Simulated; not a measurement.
# LiBe: one candidate structure, part 3 of 4

Where does LiBe go from the start given, tungsten carbide type (P-6m2, No. 187)?

DFT PBE, scalar-relativistic, plane waves, PAW. Earlier steps stand in the parts before.

### Step 8. Random kick, then relaxation (candidate A)

Atoms are moved at random (σ = 0.1 Å a coordinate) and the cell is strained at random by about 1.5 %.

input.yaml

```yaml
crystal:
  lattice:
    - [1.1826199574, -2.0505557727, -0.034149777]
    - [-3.6253430532, -2.0952907081, 0.0246074378]
    - [0.1069192956, -0.0817801024, -8.5827120177]
  atoms:
    - { symbol: Li, position: [0.4937789242, 0.4949668184, 0.0088755724] }
    - { symbol: Li, position: [0.4932013879, 0.5129795792, 0.4977690758] }
    - { symbol: Li, position: [0.986003548, -0.0253705813, -0.007256202] }
    - { symbol: Li, position: [1.0146843423, 0.0170805299, 0.5079982517] }
    - { symbol: Be, position: [0.9786869808, 0.6589192421, 0.7603040341] }
    - { symbol: Be, position: [1.0579417375, 0.6749056392, 0.2417032705] }
    - { symbol: Be, position: [0.4924715893, 0.1732277189, 0.7251109041] }
    - { symbol: Be, position: [0.4832314899, 0.1599577203, 0.2654950934] }
basis:
  ecutwfc: 420
kpoints:
  mp_grid: { grid: [10, 6, 4] }
hamiltonian:
  xc: pbe
scf:
  occupations: { method: gaussian, width: 0.1 }
output:
  forces: true
  stress: true
  eigenvalues: true
relax:
  adjacent_minimum: "off"
  f_tol: 0.015
  max_steps: 120
  cell: { stress_tol: 0.15 }
```

The run is started by

```
$ dft run input.yaml --threads 1 --pin off --max-ram 2560MiB --backend cpu --events-out ev --progress --plain --runs-dir out
```

Standard output:

```text
Warning: RAYON_NUM_THREADS=1 ignored (pool sized by the plan → 1); use --threads N
Engine: dft, aarch64-unknown-linux-gnu
Pseudopotentials: kind: paw
Pseudopotential: Li, paw, valence charge 3, recommended cutoff 420 eV (normal), Li.paw
Pseudopotential: Be, paw, valence charge 2, recommended cutoff 420 eV (normal), Be.paw
Functional definition: PBE
  parameter kappa = 0.804
  parameter beta = 0.06672455060314922
  exchange = pbe_x(kappa = kappa, mu = beta*pi^2/3)
  correlation = pbe_c(beta = beta)
Crystal: 8 atoms, lattice volume = 85.050 Å³
Basis set: ecut = 420 eV, 1633 PW (Γ), exchange–correlation on 32×60×120 points (8 copies of the dense FFT grid, shifted against one another)
Bands: 18, of which v1, the nominal top of the filled ones, is band 10 counted from 1 (9 counted from 0)
Symmetry: 1 space group operations
Space group: P1 (ITA 1), of the structure as read, at distance tolerance 4.4e-5 Å
k-points: 124 of 240 (time reversal used)
Non-local potential: Li, projectors of the file, l = 0: 3, l = 1: 2, l = 2: 1
Non-local potential: Be, projectors of the file, l = 0: 2, l = 1: 2, l = 2: 1
PAW form: soft (Blöchl's): semilocal exchange-correlation on the pseudo side does not see the compensation charge
PAW one-centre angular grid: Li, 110 points (default); XC on 64 Gauss nodes
PAW one-centre angular grid: Be, 110 points (default); XC on 64 Gauss nodes
Initial density: superposition of atomic densities (neutral atoms: chi_scale 0, normalization atom), corrected by the library's trained network
Initial wavefunctions: pseudopotential atomic-orbital guess
Functional: x = pbe(κ = 0.804, μ = 0.2195149727645171), c = pbe(β = 0.06672455060314922)
SCF iter   1: F=—  HF=-1187.354132 eV  |F-HF|=—  |Δ(HF+E_count)|=         —  Δρ=2.43e-3  dr2=2.75e-2  ethr=1.77e-3  ⟨swp⟩=5.2  Hψ=11945  notcnv=0  defer=54
preconditioner: auto → Kerker (q_TF=auto, 2.143 Å⁻¹)  [metal: Δε(μ)=0.026 eV  Ē_g=6.989 eV  σ=0.100 eV  W_gap=0.14  n_scr=14 (ndim 8)  ℏωp=13.9 eV  f_vac=0.000  D(μ)=2.65/eV (n_scr^D=16)]
SCF iter   2: F=—  HF=-1187.351867 eV  |F-HF|=—  |Δ(HF+E_count)|=   2.26e-3  Δρ=1.44e-3  dr2=6.77e-3  ethr=1.37e-4  ⟨swp⟩=1.0  Hψ=3224  notcnv=0  defer=60
SCF iter   3: F=—  HF=-1187.351216 eV  |F-HF|=—  |Δ(HF+E_count)|=   6.51e-4  Δρ=2.73e-4  dr2=9.98e-5  ethr=3.39e-5  ⟨swp⟩=1.1  Hψ=1941  notcnv=0  defer=60
SCF iter   4: F=—  HF=-1187.351230 eV  |F-HF|=—  |Δ(HF+E_count)|=   1.41e-5  Δρ=4.31e-5  dr2=3.80e-6  ethr=4.99e-7  ⟨swp⟩=1.8  Hψ=2251  notcnv=0  defer=60
iter 5 did not close the SCF: its close was put off for the readings that it lacked (scf_convergence_deferred on its scf_iter line)
SCF iter   5: F=-1187.351230 eV  HF=-1187.351230 eV  |F-HF|=3.97e-8  |Δ(HF+E_count)|=   3.31e-7  Δρ=7.64e-6  dr2=8.86e-8  ethr=1.90e-8  ⟨swp⟩=1.4  Hψ=2124  notcnv=0  defer=60
SCF iter   6: F=-1187.351230 eV  HF=-1187.351230 eV  |F-HF|=2.73e-9  |Δ(HF+E_count)|=   1.55e-8  Δρ=1.56e-6  dr2=4.80e-9  ethr=4.43e-10  ⟨swp⟩=5.5  Hψ=9649  notcnv=0
SCF 1 converged in 6 iterations: F = -1187.351230 eV  dr2 = 4.80e-9
relax step   1: F+E_penalty+E_count = -1187.35122992 eV  Δ(F+E_penalty+E_count) = +0.000e0 eV  max|allowed force component| = 1.241e0 eV/Å  Δτ_max = 0.0000 Å  P = +1.902 GPa  Ω = 85.050 Å³  (6 SCF iters, dr2 threshold 1.00e-7 eV, accepted)
Crystal: 8 atoms, lattice volume = 84.766 Å³
Basis set: ecut = 420 eV, 1623 PW (Γ), exchange–correlation on 32×60×120 points (8 copies of the dense FFT grid, shifted against one another)
Initial density: handed on by an earlier stage of this run
Initial wavefunctions: those handed on with the density
iter 1 solved again at ethr=2.00e-3 eV; its pass at ethr=3.10e-3 eV (dr2=4.01e-1 eV) is discarded
SCF iter   1: F=—  HF=-1187.752344 eV  |F-HF|=—  |Δ(HF+E_count)|=         —  Δρ=1.08e-2  dr2=4.04e-1  ethr=2.00e-3  ⟨swp⟩=1.2  Hψ=14764  notcnv=0
preconditioner: auto → Kerker (q_TF=auto, 2.145 Å⁻¹)  [metal: Δε(μ)=0.007 eV  Ē_g=7.059 eV  σ=0.100 eV  W_gap=0.04  n_scr=14 (ndim 8)  ℏωp=14.0 eV  f_vac=0.000  D(μ)=2.20/eV (n_scr^D=14)]
SCF iter   2: F=—  HF=-1187.692873 eV  |F-HF|=—  |Δ(HF+E_count)|=   5.95e-2  Δρ=6.42e-3  dr2=1.30e-1  ethr=2.00e-3  ⟨swp⟩=1.0  Hψ=2232  notcnv=0
SCF iter   3: F=—  HF=-1187.660963 eV  |F-HF|=—  |Δ(HF+E_count)|=   3.19e-2  Δρ=7.09e-4  dr2=1.51e-3  ethr=6.52e-4  ⟨swp⟩=2.2  Hψ=3189  notcnv=0
SCF iter   4: F=—  HF=-1187.660538 eV  |F-HF|=—  |Δ(HF+E_count)|=   4.25e-4  Δρ=1.44e-4  dr2=3.69e-5  ethr=7.56e-6  ⟨swp⟩=1.5  Hψ=2390  notcnv=0  defer=1
SCF iter   5: F=—  HF=-1187.660479 eV  |F-HF|=—  |Δ(HF+E_count)|=   5.91e-5  Δρ=5.24e-5  dr2=3.15e-6  ethr=1.84e-7  ⟨swp⟩=2.0  Hψ=2785  notcnv=0  defer=1
SCF iter   6: F=-1187.660479 eV  HF=-1187.660479 eV  |F-HF|=1.55e-8  |Δ(HF+E_count)|=   4.14e-7  Δρ=4.70e-6  dr2=3.71e-8  ethr=4.00e-9  ⟨swp⟩=4.8  Hψ=8864  notcnv=0
SCF 2 converged in 6 iterations: F = -1187.660479 eV  dr2 = 3.71e-8
relax step   2: F+E_penalty+E_count = -1187.66047888 eV  Δ(F+E_penalty+E_count) = -3.092e-1 eV  max|allowed force component| = 2.003e-1 eV/Å  Δτ_max = 0.1981 Å  P = +1.216 GPa  Ω = 84.766 Å³  energy of the carried Pulay correction = +3.117e-5 eV  (6 SCF iters, dr2 threshold 8.00e-7 eV, accepted)
Crystal: 8 atoms, lattice volume = 86.973 Å³
Basis set: ecut = 420 eV, 1681 PW (Γ), exchange–correlation on 32×60×120 points (8 copies of the dense FFT grid, shifted against one another)
iter 1 solved again at ethr=6.88e-4 eV; its pass at ethr=3.10e-3 eV (dr2=1.38e-1 eV) is discarded
SCF iter   1: F=—  HF=-1187.739388 eV  |F-HF|=—  |Δ(HF+E_count)|=         —  Δρ=4.91e-3  dr2=1.38e-1  ethr=6.88e-4  ⟨swp⟩=1.4  Hψ=15595  notcnv=0
preconditioner: auto → Kerker (q_TF=auto, 2.135 Å⁻¹)  [metal: Δε(μ)=0.023 eV  Ē_g=6.953 eV  σ=0.100 eV  W_gap=0.13  n_scr=14 (ndim 8)  ℏωp=13.8 eV  f_vac=0.000  D(μ)=2.02/eV (n_scr^D=10)]
SCF iter   2: F=—  HF=-1187.729076 eV  |F-HF|=—  |Δ(HF+E_count)|=   1.03e-2  Δρ=2.97e-3  dr2=4.86e-2  ethr=6.88e-4  ⟨swp⟩=1.0  Hψ=2232  notcnv=0
SCF iter   3: F=—  HF=-1187.723252 eV  |F-HF|=—  |Δ(HF+E_count)|=   5.82e-3  Δρ=3.60e-4  dr2=3.76e-4  ethr=2.43e-4  ⟨swp⟩=1.0  Hψ=2262  notcnv=0
SCF iter   4: F=—  HF=-1187.723266 eV  |F-HF|=—  |Δ(HF+E_count)|=   1.44e-5  Δρ=9.01e-5  dr2=1.11e-5  ethr=1.88e-6  ⟨swp⟩=1.3  Hψ=2523  notcnv=0
SCF iter   5: F=-1187.723266 eV  HF=-1187.723266 eV  |F-HF|=3.29e-7  |Δ(HF+E_count)|=   4.10e-8  Δρ=1.54e-5  dr2=5.06e-7  ethr=4.00e-9  ⟨swp⟩=6.4  Hψ=10310  notcnv=0
SCF 3 converged in 5 iterations: F = -1187.723266 eV  dr2 = 5.06e-7
relax step   3: F+E_penalty+E_count = -1187.72326577 eV  Δ(F+E_penalty+E_count) = -6.279e-2 eV  max|allowed force component| = 1.719e-1 eV/Å  Δτ_max = 0.1480 Å  P = -0.344 GPa  Ω = 86.973 Å³  energy of the carried Pulay correction = -2.083e-4 eV  (5 SCF iters, dr2 threshold 8.00e-7 eV, accepted)
Crystal: 8 atoms, lattice volume = 86.955 Å³
Basis set: ecut = 420 eV, 1691 PW (Γ), exchange–correlation on 32×60×120 points (8 copies of the dense FFT grid, shifted against one another)
iter 1 solved again at ethr=5.94e-5 eV; its pass at ethr=3.10e-3 eV (dr2=1.19e-2 eV) is discarded
SCF iter   1: F=—  HF=-1187.744706 eV  |F-HF|=—  |Δ(HF+E_count)|=         —  Δρ=1.37e-3  dr2=1.23e-2  ethr=5.94e-5  ⟨swp⟩=1.4  Hψ=13911  notcnv=0
preconditioner: auto → Kerker (q_TF=auto, 2.136 Å⁻¹)  [metal: Δε(μ)=0.011 eV  Ē_g=6.961 eV  σ=0.100 eV  W_gap=0.06  n_scr=14 (ndim 8)  ℏωp=13.8 eV  f_vac=0.000  D(μ)=2.03/eV (n_scr^D=14)]
SCF iter   2: F=—  HF=-1187.743844 eV  |F-HF|=—  |Δ(HF+E_count)|=   8.62e-4  Δρ=8.19e-4  dr2=4.32e-3  ethr=5.94e-5  ⟨swp⟩=1.0  Hψ=2232  notcnv=0
SCF iter   3: F=—  HF=-1187.743368 eV  |F-HF|=—  |Δ(HF+E_count)|=   4.76e-4  Δρ=1.03e-4  dr2=1.44e-5  ethr=2.16e-5  ⟨swp⟩=1.0  Hψ=2232  notcnv=0
SCF iter   4: F=—  HF=-1187.743465 eV  |F-HF|=—  |Δ(HF+E_count)|=   9.70e-5  Δρ=1.73e-5  dr2=3.92e-7  ethr=4.00e-9  ⟨swp⟩=6.5  Hψ=11035  notcnv=0
SCF iter   5: F=-1187.743465 eV  HF=-1187.743465 eV  |F-HF|=6.88e-9  |Δ(HF+E_count)|=   1.60e-8  Δρ=2.77e-6  dr2=1.28e-8  ethr=1.96e-9  ⟨swp⟩=2.0  Hψ=6200  notcnv=0
SCF 4 converged in 5 iterations: F = -1187.743465 eV  dr2 = 1.28e-8
relax step   4: F+E_penalty+E_count = -1187.74346546 eV  Δ(F+E_penalty+E_count) = -2.020e-2 eV  max|allowed force component| = 1.031e-1 eV/Å  Δτ_max = 0.0479 Å  P = -0.343 GPa  Ω = 86.955 Å³  energy of the carried Pulay correction = -2.064e-4 eV  (5 SCF iters, dr2 threshold 8.00e-7 eV, accepted)
Crystal: 8 atoms, lattice volume = 86.581 Å³
Basis set: ecut = 420 eV, 1695 PW (Γ), exchange–correlation on 32×60×120 points (8 copies of the dense FFT grid, shifted against one another)
iter 1 solved again at ethr=3.30e-5 eV; its pass at ethr=3.10e-3 eV (dr2=6.60e-3 eV) is discarded
SCF iter   1: F=—  HF=-1187.755130 eV  |F-HF|=—  |Δ(HF+E_count)|=         —  Δρ=1.57e-3  dr2=7.02e-3  ethr=3.30e-5  ⟨swp⟩=1.3  Hψ=15319  notcnv=0
preconditioner: auto → Kerker (q_TF=auto, 2.137 Å⁻¹)  [metal: Δε(μ)=0.011 eV  Ē_g=6.969 eV  σ=0.100 eV  W_gap=0.06  n_scr=14 (ndim 8)  ℏωp=13.8 eV  f_vac=0.000  D(μ)=1.85/eV (n_scr^D=10)]
SCF iter   2: F=—  HF=-1187.754861 eV  |F-HF|=—  |Δ(HF+E_count)|=   2.69e-4  Δρ=9.50e-4  dr2=2.34e-3  ethr=3.30e-5  ⟨swp⟩=1.0  Hψ=2232  notcnv=0
SCF iter   3: F=—  HF=-1187.754730 eV  |F-HF|=—  |Δ(HF+E_count)|=   1.31e-4  Δρ=1.10e-4  dr2=1.11e-5  ethr=1.17e-5  ⟨swp⟩=1.0  Hψ=2232  notcnv=0
SCF iter   4: F=—  HF=-1187.754869 eV  |F-HF|=—  |Δ(HF+E_count)|=   1.39e-4  Δρ=4.26e-5  dr2=1.98e-6  ethr=4.00e-9  ⟨swp⟩=7.2  Hψ=11839  notcnv=0
SCF iter   5: F=-1187.754869 eV  HF=-1187.754869 eV  |F-HF|=5.68e-8  |Δ(HF+E_count)|=   4.93e-8  Δρ=7.35e-6  dr2=5.14e-8  ethr=4.00e-9  ⟨swp⟩=4.6  Hψ=7225  notcnv=0
SCF 5 converged in 5 iterations: F = -1187.754869 eV  dr2 = 5.14e-8
relax step   5: F+E_penalty+E_count = -1187.75486887 eV  Δ(F+E_penalty+E_count) = -1.140e-2 eV  max|allowed force component| = 3.556e-2 eV/Å  Δτ_max = 0.0614 Å  P = -0.131 GPa  Ω = 86.581 Å³  energy of the carried Pulay correction = -1.662e-4 eV  (5 SCF iters, dr2 threshold 8.00e-7 eV, accepted)
Crystal: 8 atoms, lattice volume = 86.168 Å³
Basis set: ecut = 420 eV, 1671 PW (Γ), exchange–correlation on 32×60×120 points (8 copies of the dense FFT grid, shifted against one another)
iter 1 solved again at ethr=6.31e-5 eV; its pass at ethr=3.10e-3 eV (dr2=1.26e-2 eV) is discarded
SCF iter   1: F=—  HF=-1187.754404 eV  |F-HF|=—  |Δ(HF+E_count)|=         —  Δρ=1.27e-3  dr2=1.21e-2  ethr=6.31e-5  ⟨swp⟩=1.5  Hψ=13829  notcnv=0
preconditioner: auto → Kerker (q_TF=auto, 2.139 Å⁻¹)  [metal: Δε(μ)=0.011 eV  Ē_g=6.989 eV  σ=0.100 eV  W_gap=0.06  n_scr=14 (ndim 8)  ℏωp=13.9 eV  f_vac=0.000  D(μ)=1.77/eV (n_scr^D=10)]
SCF iter   2: F=—  HF=-1187.753450 eV  |F-HF|=—  |Δ(HF+E_count)|=   9.54e-4  Δρ=7.46e-4  dr2=4.13e-3  ethr=6.04e-5  ⟨swp⟩=1.0  Hψ=2232  notcnv=0
SCF iter   3: F=—  HF=-1187.752940 eV  |F-HF|=—  |Δ(HF+E_count)|=   5.09e-4  Δρ=1.02e-4  dr2=1.66e-5  ethr=2.06e-5  ⟨swp⟩=1.0  Hψ=2232  notcnv=0
SCF iter   4: F=—  HF=-1187.753010 eV  |F-HF|=—  |Δ(HF+E_count)|=   6.96e-5  Δρ=3.89e-5  dr2=1.88e-6  ethr=3.95e-9  ⟨swp⟩=7.3  Hψ=11678  notcnv=0
SCF iter   5: F=-1187.753010 eV  HF=-1187.753010 eV  |F-HF|=5.50e-8  |Δ(HF+E_count)|=   2.39e-7  Δρ=7.50e-6  dr2=5.56e-8  ethr=3.95e-9  ⟨swp⟩=4.5  Hψ=7023  notcnv=0
SCF 6 converged in 5 iterations: F = -1187.753010 eV  dr2 = 5.56e-8
relax step   6: F+E_penalty+E_count = -1187.75300966 eV  Δ(F+E_penalty+E_count) = +1.859e-3 eV  max|allowed force component| = 6.544e-2 eV/Å  Δτ_max = 0.0329 Å  P = +0.136 GPa  Ω = 86.168 Å³  energy of the carried Pulay correction = -1.216e-4 eV  (5 SCF iters, dr2 threshold 7.90e-7 eV, rejected (line search))
Crystal: 8 atoms, lattice volume = 86.429 Å³
Basis set: ecut = 420 eV, 1693 PW (Γ), exchange–correlation on 32×60×120 points (8 copies of the dense FFT grid, shifted against one another)
iter 1 solved again at ethr=1.78e-5 eV; its pass at ethr=3.10e-3 eV (dr2=3.56e-3 eV) is discarded
SCF iter   1: F=—  HF=-1187.757025 eV  |F-HF|=—  |Δ(HF+E_count)|=         —  Δρ=7.92e-4  dr2=3.75e-3  ethr=1.78e-5  ⟨swp⟩=1.7  Hψ=13661  notcnv=0
preconditioner: auto → Kerker (q_TF=auto, 2.138 Å⁻¹)  [metal: Δε(μ)=0.012 eV  Ē_g=6.978 eV  σ=0.100 eV  W_gap=0.07  n_scr=14 (ndim 8)  ℏωp=13.8 eV  f_vac=0.000  D(μ)=1.82/eV (n_scr^D=10)]
SCF iter   2: F=—  HF=-1187.756759 eV  |F-HF|=—  |Δ(HF+E_count)|=   2.66e-4  Δρ=4.66e-4  dr2=1.25e-3  ethr=1.78e-5  ⟨swp⟩=1.0  Hψ=2232  notcnv=0
SCF iter   3: F=—  HF=-1187.756621 eV  |F-HF|=—  |Δ(HF+E_count)|=   1.38e-4  Δρ=6.33e-5  dr2=5.07e-6  ethr=6.27e-6  ⟨swp⟩=1.0  Hψ=2232  notcnv=0
SCF iter   4: F=—  HF=-1187.756750 eV  |F-HF|=—  |Δ(HF+E_count)|=   1.29e-4  Δρ=2.52e-5  dr2=6.94e-7  ethr=2.53e-8  ⟨swp⟩=2.1  Hψ=3433  notcnv=0
SCF iter   5: F=—  HF=-1187.756750 eV  |F-HF|=—  |Δ(HF+E_count)|=   2.90e-7  Δρ=4.29e-6  dr2=1.53e-8  ethr=3.47e-9  ⟨swp⟩=1.3  Hψ=2364  notcnv=0
SCF iter   6: F=-1187.756750 eV  HF=-1187.756750 eV  |F-HF|=1.31e-10  |Δ(HF+E_count)|=   1.08e-8  Δρ=6.37e-7  dr2=4.41e-10  ethr=3.60e-12  ⟨swp⟩=5.5  Hψ=7920  notcnv=0
SCF 7 converged in 6 iterations: F = -1187.756750 eV  dr2 = 4.41e-10
relax step   7: F+E_penalty+E_count = -1187.75675003 eV  Δ(F+E_penalty+E_count) = -1.881e-3 eV  max|allowed force component| = 7.117e-3 eV/Å  Δτ_max = 0.0114 Å  P = -0.041 GPa  Ω = 86.429 Å³  energy of the carried Pulay correction = -1.498e-4 eV  (6 SCF iters, accepted)
Initial wavefunctions: pseudopotential atomic-orbital guess (no wavefunctions were taken with the density)
iter 1 solved again at ethr=2.68e-8 eV; its pass at ethr=3.10e-3 eV (dr2=5.35e-6 eV) is discarded
SCF iter   1: F=—  HF=-1187.756881 eV  |F-HF|=—  |Δ(HF+E_count)|=         —  Δρ=1.69e-4  dr2=6.75e-7  ethr=2.68e-8  ⟨swp⟩=2.2  Hψ=16171  notcnv=0
preconditioner: auto → Kerker (q_TF=auto, 2.138 Å⁻¹)  [metal: Δε(μ)=0.012 eV  Ē_g=6.979 eV  σ=0.100 eV  W_gap=0.07  n_scr=14 (ndim 8)  ℏωp=13.8 eV  f_vac=0.000  D(μ)=1.82/eV (n_scr^D=10)]
SCF iter   2: F=—  HF=-1187.757090 eV  |F-HF|=—  |Δ(HF+E_count)|=   2.10e-4  Δρ=8.55e-5  dr2=1.61e-7  ethr=3.38e-9  ⟨swp⟩=2.0  Hψ=3481  notcnv=0
SCF iter   3: F=—  HF=-1187.757117 eV  |F-HF|=—  |Δ(HF+E_count)|=   2.63e-5  Δρ=5.25e-6  dr2=5.17e-9  ethr=8.03e-10  ⟨swp⟩=2.0  Hψ=3484  notcnv=0
SCF iter   4: F=-1187.757117 eV  HF=-1187.757117 eV  |F-HF|=2.39e-10  |Δ(HF+E_count)|=   8.89e-8  Δρ=5.86e-7  dr2=6.89e-10  ethr=3.60e-12  ⟨swp⟩=4.2  Hψ=6252  notcnv=0
SCF 8 converged in 4 iterations: F = -1187.757117 eV  dr2 = 6.89e-10
relax step   8: F+E_penalty+E_count = -1187.75711681 eV  Δ(F+E_penalty+E_count) = -3.668e-4 eV  max|allowed force component| = 7.124e-3 eV/Å  Δτ_max = 0.0000 Å  P = -0.036 GPa  Ω = 86.429 Å³  stress off target by 7.27e-2 GPa  SCF on the basis re-selected at this cell (its energy is not comparable with the rows above)  (4 SCF iters)
basis re-selected at this cell: Δ(F+E_penalty+E_count) = -3.668e-4 eV, ΔP = +0.004 GPa vs the last step (what re-selecting the basis moved, of the pressure what is left beyond the Pulay correction that the steps carried, after the strain that the cell walked since its last selection, with what the two solves' SCF thresholds leave and, on support functions, any second-order correction that the steps lacked; it is no measure of the basis error at this ecutwfc). This SCF's stress stands 7.27e-2 GPa from its target on what of the cell is left free (relax.cell.stress_tol is 1.50e-1 GPa) and its largest allowed force component is 7.12e-3 eV/Å (relax.f_tol is 1.50e-2 eV/Å): within both
SCF converged after 4 iterations
Free energy (F): -1187.757117 eV
Harris-Foulkes:  -1187.757117 eV  (|F-HF|=2.39e-10)
Internal energy: -1187.748017 eV  (E = F + TS)
E sigma→0 (E₀):  -1187.752567 eV
Entropy (-TS):   -0.009100 eV (-1.138 meV/atom)
Fermi energy:    4.323630 eV
--- Per-component energies (eV) ---
  E_band       = -316.427858
  E_kinetic    = 164.806802
  E_local      = -468.203313  (includes V_loc(G=0)·N_el)
  E_nonlocal   = -114.620563
  E_hartree    = 145.779720
  E_xc         = -118.457038
  E_vxc        = -133.994915  (∫ρ·V_xc dr)
  E_paw        = -322.132297  (= ΣΔE_a)
  E_vpaw       = -55.975598  (= ΣTr[D̂ρ^β])
  E_aug_tail   = 0.000047  (compensation charges beyond the density's cutoff)
  E_ewald      = -474.921375
  E_smearing   = -0.009100  (= −TS)
  E_closure    = -0.000000  (closes the sum)
  Σ components = -1187.757117   (vs F -1187.757117, Δ=0.00e0)
--- Forces (eV/Å), atoms counted from 1 ---
  atom   1  Li    -0.00156074    -0.00132030    -0.00119360
  atom   2  Li     0.00056688    -0.00438548     0.00050214
  atom   3  Li    -0.00698002    -0.00537586     0.00712394
  atom   4  Li    -0.00058835    -0.00528335    -0.00252353
  atom   5  Be     0.00080485     0.00318788    -0.00248872
  atom   6  Be     0.00158165     0.00467913    -0.00330380
  atom   7  Be     0.00371283     0.00244430     0.00284238
  atom   8  Be     0.00246476     0.00605332    -0.00095885
  max |Σ_I F_I| component: 1.86e-6 eV/Å
--- Stress (GPa, compression-positive) ---
       -0.026425      -0.002696      -0.021612
       -0.002696      -0.057133      -0.022708
       -0.021612      -0.022708      -0.025169
  P = ⅓ Tr σ = -0.0362 GPa (-0.362 kbar)
--- Band table (eV; the first three rows and the last of 124) ---
  k-point 0: bands = ["-41.5988", "-41.5977", "-41.4768", "-41.4758", "-3.0235", "-2.7089", "0.3335", "1.7718", "2.1570", "2.2219", "3.0762", "3.8243", "5.6811", "6.9410", "8.4708", "10.1088", "10.4865", "10.8571"]
  k-point 1: bands = ["-41.5988", "-41.5977", "-41.4768", "-41.4758", "-2.9847", "-2.7641", "0.5147", "1.5123", "2.1680", "2.2145", "3.1468", "3.6491", "6.0371", "7.4564", "7.8513", "10.1535", "10.4129", "10.5623"]
  k-point 2: bands = ["-41.5988", "-41.5977", "-41.4768", "-41.4758", "-2.8827", "-2.8819", "0.9777", "0.9783", "2.1913", "2.1946", "3.3519", "3.3568", "6.8575", "6.8597", "8.7655", "8.7708", "10.2656", "10.2787"]
  k-point 123: bands = ["-41.4287", "-41.4276", "-41.4243", "-41.4232", "2.6352", "2.6455", "2.6516", "2.6721", "4.8253", "4.9002", "5.3699", "5.4401", "7.6606", "7.7030", "7.7324", "7.7982", "9.9555", "10.0872"]
--- Relaxed structure (7 steps of the walk, 6 accepted, 1 SCFs on fresh bases) ---
  F+E_penalty+E_count = -1187.75711681 eV   max|allowed force component| = 7.124e-3 eV/Å   (the final SCF, on the basis selected at the relaxed cell)
  cell:  # Å, volume = 86.4289 Å³
    - [1.1561288209192042, -1.9786482723107246, -0.11881895855370439]
    - [-3.7832964921712118, -2.1580186027451576, -0.0181656490753073]
    - [0.18395961395564636, -0.3858365812266047, -8.681804897747275]
  atoms:
    - { symbol: Li, position: [0.48071818608044875, 0.4674033238801155, -0.00011979779769016787] }
    - { symbol: Li, position: [0.4747510368765398, 0.4692321253458391, 0.4999818205076384] }
    - { symbol: Li, position: [0.9796138850331503, -0.03277483469266676, 0.00025759911169720776] }
    - { symbol: Li, position: [0.9737272551645083, -0.03079046462960957, 0.49989034782962627] }
    - { symbol: Be, position: [1.014589887134188, 0.6982789209809845, 0.7499240146044219] }
    - { symbol: Be, position: [1.0314361135775103, 0.6984117127611732, 0.24992854724461924] }
    - { symbol: Be, position: [0.5140634141901698, 0.1982223939997402, 0.7501176594125069] }
    - { symbol: Be, position: [0.5311002218434845, 0.19868348905442404, 0.25001980908718147] }
```

Wall time 2.5 min (1 thread of Arm Neoverse V1, shared host); peak memory 0.44 GiB.

Relaxation path:

| step | E - E(step 1) (eV/cell) | largest force component (eV/Å) | pressure (GPa) | volume (Å³) |
| --- | --- | --- | --- | --- |
| 1 | 0.0000 | 1.2415 | 1.90 | 85.05 |
| 2 | -0.3092 | 0.2003 | 1.22 | 84.77 |
| 3 | -0.3720 | 0.1719 | -0.34 | 86.97 |
| 4 | -0.3922 | 0.1031 | -0.34 | 86.96 |
| 5 | -0.4036 | 0.0356 | -0.13 | 86.58 |
| 6 | -0.4018 | 0.0654 | 0.14 | 86.17 |
| 7 | -0.4055 | 0.0071 | -0.04 | 86.43 |
| 8 | -0.4059 | 0.0071 | -0.04 | 86.43 |

Step 1 is the start. Step 8 repeats the geometry before it on a plane-wave basis chosen anew for that cell, so its energy need not be comparable with the rows above. Step 6 was tried and not accepted.

|  | before | after | change |
| --- | --- | --- | --- |
| a (Å) | 2.367 | 2.295 | -3.1 % |
| b (Å) | 4.187 | 4.356 | +4.0 % |
| c (Å) | 8.584 | 8.692 | +1.3 % |
| α (°) | 90.68 | 89.55 | -1.2 % |
| β (°) | 88.34 | 84.22 | -4.7 % |
| γ (°) | 89.95 | 90.58 | +0.7 % |
| volume (Å³/atom) | 10.63 | 10.80 | +1.6 % |
| shortest distance (Å) | 2.277 | 2.295 | +0.8 % |
| space group (0.01 Å) | P1 | P1 | same |

Change from the reference: -8.9 meV/atom, -0.1 % in volume, space group P1 at a tolerance of 0.1 Å. It fell into a lower structure: the start was a saddle or a shallow minimum. That structure is relaxed properly next.

(Continued in part 4 of 4.)
